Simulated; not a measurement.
**O on InAs (100)**

This session takes InAs and sets out to compare the adsorption sites of O.

The COD entry's cell or inner coordinates are ideal or old and differ from later refinements, so a difference from it is no clean test against experiment.

Method: DFT PBEsol, scalar-relativistic, plane waves, PAW.

6 further runs of the same task are left out: 4 that didn't finish, 2 set aside as unsound or not needed.

## Step 1: The structure to begin with

Symmetry: Pmm2, No. 25, orthorhombic system. The conventional cell has a = 4.304 Å, b = 4.304 Å, c = 24.609 Å, α = 90.00°, β = 90.00°, γ = 90.00°. As (site symmetry mm2) has 2 In at 2.64 Å in its first shell of neighbours. In (site symmetry mm2) has 4 As at 2.64 Å in its first shell of neighbours. As (site symmetry mm2) has 4 In at 2.61 to 2.64 Å in its first shell of neighbours. In (site symmetry mm2) is surrounded by 4 As at 2.61 to 2.66 Å. Around As (site symmetry mm2) lie 4 In at 2.66 to 2.67 Å. In (site symmetry mm2) has 2 As at 2.67 Å in its first shell of neighbours.

Coordinates:

```xyz
6
Lattice="4.3045 0.0000 0.0000 0.0000 4.3045 0.0000 0.0000 0.0000 24.6093" Properties=species:S:1:pos:R:3 pbc="T T T"
As    0.0000    2.1522    8.5000
In    2.1522    2.1522   10.0219
As    2.1522    0.0000   11.5437
In    0.0000    0.0000   13.0236
As    0.0000    2.1522   14.5874
In    2.1522    2.1522   16.1646
```

Planes are indexed in the bulk's conventional cell (F-43m (No. 216)), a = 6.087 Å, b = 6.087 Å, c = 6.087 Å, α = 90.00°, β = 90.00°, γ = 90.00°.

This (100) slab, 7.6 Å thick as cut, with 17 Å of vacuum; its outer planes are In (top) and As (bottom), was relaxed beforehand with its lower half held: -31013.2389 eV, work function 4.34 eV (top face), 5.74 eV (bottom face), dipole along +c 0.144 e·Å per cell.

## Step 2: O at the top (In) site

Input file input.yaml:

```yaml
crystal:
  lattice:
    - [4.3044884345, 0.0, 0.0]
    - [0.0, 4.3044884345, 0.0]
    - [0.0, 0.0, 26.609332404]
  atoms:
    - { symbol: As, position: [0.0, 0.5, 0.3194368002] }
    - { symbol: In, position: [0.5, 0.5, 0.3766297601] }
    - { symbol: As, position: [0.5, 0.0, 0.43382272] }
    - { symbol: In, position: [0.0, 0.0, 0.4894380323] }
    - { symbol: As, position: [0.0, 0.5, 0.5482065611] }
    - { symbol: In, position: [0.5, 0.5, 0.6074784772] }
    - { symbol: O, position: [0.5, 0.5, 0.6856465412] }
basis:
  ecutwfc: 420
kpoints:
  mp_grid: { grid: [7, 7, 1] }
hamiltonian:
  xc: pbesol
scf:
  occupations: { method: gaussian, width: 0.1 }
output:
  forces: true
  eigenvalues: true
  write_density: true
  write_potential: true
  elf: true
  volumetric_format: npy
relax:
  adjacent_minimum: "off"
  f_tol: 0.03
  max_steps: 70
  constraints: [{ sites: [0, 1, 2] }]
efield:
  axis: 3
  dipole_correction: true
  ramp_width: 0.04
```

The run is started by

```bash
dft run input.yaml --threads 2 --pin off --max-ram 5120MiB --backend cpu --events-out ev --progress --plain --runs-dir out
```

The program printed:

```text
Warning: RAYON_NUM_THREADS=2 ignored (pool sized by the plan → 2); use --threads N
Engine: dft, x86_64-unknown-linux-gnu
Pseudopotentials: kind: paw
Pseudopotential: As, paw, valence charge 15, recommended cutoff 420 eV (normal), As.paw
Pseudopotential: In, paw, valence charge 13, recommended cutoff 420 eV (normal), In.paw
Pseudopotential: O, paw, valence charge 6, recommended cutoff 420 eV (normal), O.paw
Functional definition: PBEsol
  exchange = pbesol_x
  correlation = pbesol_c
Crystal: 7 atoms, lattice volume = 493.034 Å³
Basis set: ecut = 420 eV, 9593 PW (Γ), exchange–correlation on 60×60×360 points (8 copies of the dense FFT grid, shifted against one another)
Bands: 54, of which v1, the nominal top of the filled ones, is band 45 counted from 1 (44 counted from 0)
Symmetry: 4 space group operations
Space group: Pmm2 (ITA 25), of the structure as read, at distance tolerance 7.9e-5 Å
k-points: 16 of 49
Non-local potential: As, projectors of the file, l = 0: 2, l = 1: 2, l = 2: 3, l = 3: 1
Non-local potential: In, projectors of the file, l = 0: 2, l = 1: 2, l = 2: 2, l = 3: 2
Non-local potential: O, projectors of the file, l = 0: 2, l = 1: 2, l = 2: 1
PAW form: soft (Blöchl's): semilocal exchange-correlation on the pseudo side does not see the compensation charge
PAW frozen core: As, regenerated for the run's functional, and the local potential with it (the file was generated under x = pbe(κ = 0.804, μ = 0.2195149727645171), c = pbe(β = 0.06672455060314922))
PAW frozen core: In, regenerated for the run's functional, and the local potential with it (the file was generated under x = pbe(κ = 0.804, μ = 0.2195149727645171), c = pbe(β = 0.06672455060314922))
PAW frozen core: O, regenerated for the run's functional, and the local potential with it (the file was generated under x = pbe(κ = 0.804, μ = 0.2195149727645171), c = pbe(β = 0.06672455060314922))
PAW one-centre angular grid: As, 590 points (default); XC on 64 Gauss nodes
PAW one-centre angular grid: In, 590 points (default); XC on 64 Gauss nodes
PAW one-centre angular grid: O, 110 points (default); XC on 64 Gauss nodes
Initial density: superposition of atomic densities (neutral atoms: chi_scale 0, normalization atom), corrected by the library's trained network
Initial wavefunctions: pseudopotential atomic-orbital guess
Functional: x = pbesol(κ = 0.804, μ = 0.12345679012345678), c = pbesol(β = 0.046)
SCF iter   1: F=—  HF=-31573.260957 eV  |F-HF|=—  |Δ(HF+E_count)|=         —  Δρ=6.02e-2  dr2=9.23e1  ethr=1.77e-3  p=-0.469 e·Å  D=-1.72e-1 V/Å  ΔV_dip=4.58 eV  dr2_dipole=4.19e1  V_vac-E_F(+/−)=9.00/4.42 eV  ⟨swp⟩=8.8  Hψ=3890  notcnv=0
efield: sawtooth ramp at fractional position 0.9825 (placed from the atoms, in the widest stretch of the axis that holds none; the zero of the levels goes with the place), width 0.0400; the density the first Hamiltonian is built on has a dipole p = -0.469 e·Å; the dipole correction subtracts the counter field D = -1.72e-1 V/Å, which shifts the + side's vacuum level by +4.58 eV against the − side's; the planar-averaged density in the ramp window peaks in size at 4.3e-6 e/Å³
preconditioner: auto → LDOS  [metal: Δε(μ)=0.011 eV  Ē_g=12.642 eV  σ=0.100 eV  W_gap=0.06  n_scr=68 (ndim 8)  ℏωp=13.0 eV  f_vac=0.581  D(μ)=8.81/eV (n_scr^D=50)  β→1.0]
SCF iter   2: F=—  HF=-31588.435862 eV  |F-HF|=—  |Δ(HF+E_count)|=    1.52e1  Δρ=5.34e-2  dr2=3.40e2  ethr=1.77e-3  p=0.379 e·Å  D=1.39e-1 V/Å  ΔV_dip=-3.70 eV  dr2_dipole=1.63e2  V_vac-E_F(+/−)=6.07/9.78 eV  ⟨swp⟩=5.3  Hψ=1843  notcnv=0  defer=41  recentre
SCF iter   3: F=—  HF=-31571.305458 eV  |F-HF|=—  |Δ(HF+E_count)|=    1.71e1  Δρ=1.31e-2  dr2=3.43e0  ethr=1.77e-3  p=-0.349 e·Å  D=-1.28e-1 V/Å  ΔV_dip=3.40 eV  dr2_dipole=9.10e-1  V_vac-E_F(+/−)=9.10/5.70 eV  ⟨swp⟩=4.2  Hψ=1752  notcnv=0  defer=53
SCF iter   4: F=—  HF=-31571.179784 eV  |F-HF|=—  |Δ(HF+E_count)|=   1.26e-1  Δρ=7.88e-3  dr2=1.43e0  ethr=1.77e-3  p=-0.334 e·Å  D=-1.23e-1 V/Å  ΔV_dip=3.26 eV  dr2_dipole=6.84e-1  V_vac-E_F(+/−)=9.07/5.81 eV  ⟨swp⟩=2.1  Hψ=1067  notcnv=0  defer=55
SCF iter   5: F=—  HF=-31571.178434 eV  |F-HF|=—  |Δ(HF+E_count)|=   1.35e-3  Δρ=5.15e-3  dr2=9.84e-1  ethr=1.59e-3  p=-0.342 e·Å  D=-1.25e-1 V/Å  ΔV_dip=3.34 eV  dr2_dipole=5.24e-1  V_vac-E_F(+/−)=9.03/5.69 eV  ⟨swp⟩=1.0  Hψ=1008  notcnv=0  defer=55
SCF iter   6: F=—  HF=-31571.173725 eV  |F-HF|=—  |Δ(HF+E_count)|=   4.71e-3  Δρ=8.71e-4  dr2=2.75e-2  ethr=1.09e-3  p=-0.327 e·Å  D=-1.20e-1 V/Å  ΔV_dip=3.20 eV  dr2_dipole=1.42e-2  V_vac-E_F(+/−)=8.97/5.77 eV  ⟨swp⟩=1.0  Hψ=809  notcnv=0  defer=55
SCF iter   7: F=—  HF=-31571.174660 eV  |F-HF|=—  |Δ(HF+E_count)|=   9.35e-4  Δρ=8.03e-4  dr2=4.09e-3  ethr=3.05e-5  p=-0.319 e·Å  D=-1.17e-1 V/Å  ΔV_dip=3.11 eV  dr2_dipole=3.85e-4  V_vac-E_F(+/−)=8.90/5.79 eV  ⟨swp⟩=1.7  Hψ=853  notcnv=0  defer=55
SCF iter   8: F=—  HF=-31571.175055 eV  |F-HF|=—  |Δ(HF+E_count)|=   3.95e-4  Δρ=3.83e-4  dr2=1.21e-3  ethr=4.54e-6  p=-0.315 e·Å  D=-1.16e-1 V/Å  ΔV_dip=3.08 eV  dr2_dipole=2.78e-4  V_vac-E_F(+/−)=8.88/5.80 eV  ⟨swp⟩=1.9  Hψ=981  notcnv=0  defer=55
SCF iter   9: F=—  HF=-31571.175413 eV  |F-HF|=—  |Δ(HF+E_count)|=   3.59e-4  Δρ=2.83e-4  dr2=4.22e-3  ethr=1.34e-6  p=-0.312 e·Å  D=-1.15e-1 V/Å  ΔV_dip=3.05 eV  dr2_dipole=2.33e-3  V_vac-E_F(+/−)=8.85/5.81 eV  ⟨swp⟩=2.0  Hψ=925  notcnv=0  defer=55  recentre
SCF iter  10: F=—  HF=-31571.175501 eV  |F-HF|=—  |Δ(HF+E_count)|=   8.78e-5  Δρ=1.50e-4  dr2=1.16e-3  ethr=1.34e-6  p=-0.310 e·Å  D=-1.14e-1 V/Å  ΔV_dip=3.03 eV  dr2_dipole=6.48e-4  V_vac-E_F(+/−)=8.84/5.81 eV  ⟨swp⟩=1.0  Hψ=809  notcnv=0  defer=55
SCF iter  11: F=-31571.175581 eV  HF=-31571.175577 eV  |F-HF|=3.36e-6  |Δ(HF+E_count)|=   7.63e-5  Δρ=1.75e-5  dr2=3.95e-6  ethr=2.50e-8  p=-0.308 e·Å  D=-1.13e-1 V/Å  ΔV_dip=3.01 eV  dr2_dipole=1.14e-6  V_vac-E_F(+/−)=8.83/5.82 eV  ⟨swp⟩=21.5  Hψ=8779  notcnv=0
SCF 1 converged in 11 iterations: F = -31571.175581 eV  dr2 = 3.95e-6
relax step   1: F+E_penalty+E_count = -31571.17558069 eV  Δ(F+E_penalty+E_count) = +0.000e0 eV  max|allowed force component| = 2.778e0 eV/Å  Δτ_max = 0.0000 Å  (11 SCF iters, dr2 threshold 2.25e-5 eV, accepted)
[... 16 lines left out ...]
relax step   2: F+E_penalty+E_count = -31571.48481874 eV  Δ(F+E_penalty+E_count) = -3.092e-1 eV  max|allowed force component| = 3.788e-1 eV/Å  Δτ_max = 0.1914 Å  (11 SCF iters, dr2 threshold 1.00e-4 eV, accepted)
[... 10 lines left out ...]
relax step   3: F+E_penalty+E_count = -31571.49539606 eV  Δ(F+E_penalty+E_count) = -1.058e-2 eV  max|allowed force component| = 9.407e-2 eV/Å  Δτ_max = 0.0778 Å  (6 SCF iters, dr2 threshold 8.97e-6 eV, accepted)
[... 10 lines left out ...]
relax step   4: F+E_penalty+E_count = -31571.49597540 eV  Δ(F+E_penalty+E_count) = -5.793e-4 eV  max|allowed force component| = 1.094e-2 eV/Å  Δτ_max = 0.0159 Å  (7 SCF iters, accepted)
WARN: The output density's exchange-correlation potential varies sharply where the density is thin. Do not read a vacuum level from v_tot or v_xc, or from such a field of the output density. On a cell that repeats whose density bears no net charge and no dipole along the vacuum's axis use v_es (v_loc + v_h of the components); under efield.dipole_correction with no amplitude use v_es + v_field, which holds any external_charges[].barrier, or the levels of the report's work_function block, which leave it out; under a non-zero efield.amplitude the vacuum is tilted and has no level; on a cell that repeats and bears such a dipole with no correction it is tilted too, and efield.dipole_correction with no amplitude gives each side of its ramp a level where efield: is served; in a cell that repeats whose density bears a net charge (total_charge, or a fill off its count) it is curved and has none; of a slab under crystal.periodic whose density bears no net charge use v_es, which has a level on each side, short of where the two are joined; of another it falls or rises all the way out and has none; of a slab beside external_charges read slab_vacuum_level instead, which it has where they leave it neutral. The grid or the basis barely resolves most such structure, and the values can differ between equally converged runs; as a rule a tighter scf.convergence.dr2_threshold does not remove it. Where the density itself ripples (under the LDA too) a higher basis.ecutwfc lessens it. The files hold the spikes' plane waves up to the density's cutoff. Files: v_tot_of_output_density and the like, and their columns of v_z.tsv (output.write_potential); v_xc_of_output_density and the like, and their columns of v_comp_z.tsv (output.write_potential_components). Measured: with its Gaussian average of σ = 0.25 Å subtracted twice, the exchange-correlation potential is over 0.1 eV at 483 of the grid points where the equally averaged density (valence and model cores) is under 1e-3 e/Å³, and 0.758 eV at the most among them, at an averaged density of 5.3e-4 e/Å³. The input density's (outcome.potential() and, of a run that writes arrays, v_tot and v_xc) is over 0.1 eV, so measured, at 477 points of its own thin density, 0.761 eV at the most. See output.write_potential in the manual, Limitations
SCF converged after 7 iterations
Free energy (F): -31571.495975 eV
Harris-Foulkes:  -31571.495975 eV  (|F-HF|=3.31e-8)
Internal energy: -31571.463457 eV  (E = F + TS)
E sigma→0 (E₀):  -31571.479716 eV
Entropy (-TS):   -0.032519 eV (-4.646 meV/atom)
Fermi energy:    -2.218726 eV
Dipole field:    D = -0.117220 V/Å  (p = -0.319387 e·Å, saw-weighted, corrected)
Work function:   Φ+ = 8.9198 eV   Φ− = 5.8006 eV
Levels:          The Fermi level and band energies are counted from a zero that moves with the ramp; work functions are not
--- Per-component energies (eV) ---
  E_band       = -1794.554027
  E_kinetic    = 1204.931576
  E_local      = -78314.635922  (includes V_loc(G=0)·N_el)
  E_nonlocal   = -851.342682
  E_hartree    = 38522.702386
  E_xc         = -943.154641
  E_vxc        = -622.417481  (∫ρ·V_xc dr)
  E_paw        = -17781.791531  (= ΣΔE_a)
  E_vpaw       = -248.788145  (= ΣTr[D̂ρ^β])
  E_aug_tail   = 0.002370  (compensation charges beyond the density's cutoff)
  E_efield     = 0.018719  (sawtooth field / dipole correction)
  E_vefield    = -7.701634  (∫n·V_field dr)
  E_ewald      = 26588.163985
  E_core_change = 3.642281  (= ΣΔE_core)
  E_smearing   = -0.032519  (= −TS)
  E_closure    = 0.000000  (closes the sum)
  Σ components = -31571.495975   (vs F -31571.495975, Δ=0.00e0)
--- Forces (eV/Å), atoms counted from 1 ---
  atom   1  As     0.00000000     0.00000000     0.14661412
  atom   2  In     0.00000000     0.00000000    -0.34975580
  atom   3  As     0.00000000     0.00000000     0.20137017
  atom   4  In     0.00000000     0.00000000    -0.00560911
  atom   5  As     0.00000000     0.00000000     0.00435958
  atom   6  In     0.00000000     0.00000000    -0.00791379
  atom   7  O      0.00000000     0.00000000     0.01094053
  max |Σ_I F_I| component: 5.70e-6 eV/Å
--- Band table (eV; the first three rows and the last of 16) ---
  k-point 0: bands = ["-37.2642", "-37.2576", "-37.2476", "-37.2265", "-37.2212", "-37.1185", "-37.1136", "-37.1039", "-37.0925", "-37.0885", "-37.0251", "-36.9907", "-36.9752", "-36.8720", "-36.8657", "-18.6284", "-16.4533", "-16.3215", "-16.3145", "-16.2522", "-16.2158", "-16.0289", "-15.9438", "-15.9355", "-15.8840", "-15.8413", "-15.8080", "-15.7936", "-15.7717", "-15.7419", "-14.8623", "-13.4927", "-12.6666", "-11.6795", "-7.1201", "-5.5748", "-4.0128", "-3.9706", "-3.9437", "-3.2221", "-3.0049", "-2.4691", "-2.3690", "-2.2814", "-1.9646", "-1.3251", "-1.0744", "-0.0122", "0.1622", "0.3619", "1.2152", "2.4024", "2.6364", "2.7713"]
[... 3 lines left out ...]
--- Relaxed structure (4 steps of the walk, 4 accepted, 0 SCFs on fresh bases) ---
  F+E_penalty+E_count = -31571.49597540 eV   max|allowed force component| = 1.094e-2 eV/Å
  atoms:
    - { symbol: As, position: [0.0, 0.5, 0.3194368002] }
    - { symbol: In, position: [0.5, 0.5, 0.37662976010000004] }
    - { symbol: As, position: [0.5, 0.0, 0.43382272] }
    - { symbol: In, position: [0.0, 0.0, 0.4901301163352225] }
    - { symbol: As, position: [0.0, 0.5, 0.548257907999154] }
    - { symbol: In, position: [0.5, 0.5, 0.6069162290017567] }
    - { symbol: O, position: [0.5, 0.5, 0.6778413176767661] }
```

It took 2.1 min on 2 threads of Intel Xeon Platinum 8488C (Sapphire Rapids), shared host; peak memory 0.89 GiB.

The steps of the relaxation:

| step | energy from step 1 (eV/cell) | largest force component (eV/Å) |
| --- | --- | --- |
| 1 | 0.0000 | 2.7781 |
| 2 | -0.3092 | 0.3788 |
| 3 | -0.3198 | 0.0941 |
| 4 | -0.3204 | 0.0109 |

Step 1 is the start.

A dipole layer in the vacuum cancels the field that periodic copies would set up if the slab's two faces differ.

Atoms 1, 2, 3, counted from 1, stay fixed.

From the log: work function 8.92 eV (top face), 5.80 eV (bottom face); dipole along +c -0.319 e·Å per cell.

Density in a lattice plane of the grid's cell (edges 4.30 and 26.61 Å, at 0.500 of the third edge), which holds As and In and O.

Values in e/Å³, 12 rows by 6 columns:
```
 0.00  0.00  0.00  0.00  0.00  0.00
 0.00  0.00  0.00  0.00  0.00  0.00
 0.00  0.00  0.00  0.00  0.00  0.00
 0.01  0.04  0.83  5.21  0.83  0.04
 0.58  0.40  0.71  3.03  0.71  0.40
 0.22  0.12  0.03  0.01  0.03  0.12
 0.02  0.04  0.17  0.39  0.17  0.04
13.56  1.13  0.29  0.29  0.29  1.13
 0.03  0.02  0.01  0.00  0.01  0.02
 0.00  0.00  0.00  0.00  0.00  0.00
 0.00  0.00  0.00  0.00  0.00  0.00
 0.00  0.00  0.00  0.00  0.00  0.00
```
Columns run along the first of these edges and rows up along the second, over one cell in 6 and 12 even steps from the bottom left corner. Atoms in the plane (fractional): As at (0.00, 0.32), In at (0.50, 0.38), As at (0.00, 0.55), In at (0.50, 0.61), O at (0.50, 0.68).

ELF in the same plane.

Ten even steps from '0' (0.00) to '9' (0.85):
```
000000
000000
000000
000000
000000
018981
014641
642024
366366
750005
000100
123132
682228
685058
861016
000000
000000
000000
000000
000000
```
Columns run along the first of these edges and rows up along the second, over one cell in 6 and 20 even steps from the bottom left corner. Atoms in the plane (fractional): As at (0.00, 0.32), In at (0.50, 0.38), As at (0.00, 0.55), In at (0.50, 0.61), O at (0.50, 0.68).

Both are smooth fields of the valence electrons: close to the nuclei they are not physical.

The highest ELF values outside the cores: 0.87 beside As, off the lines to its neighbours, 1.4 Å from As; 0.87 beside O, off the lines to its neighbours, 0.6 Å from O; 0.74 on the As–In line, 1.0 Å from As.

(Part 1 of 3 ends here.)
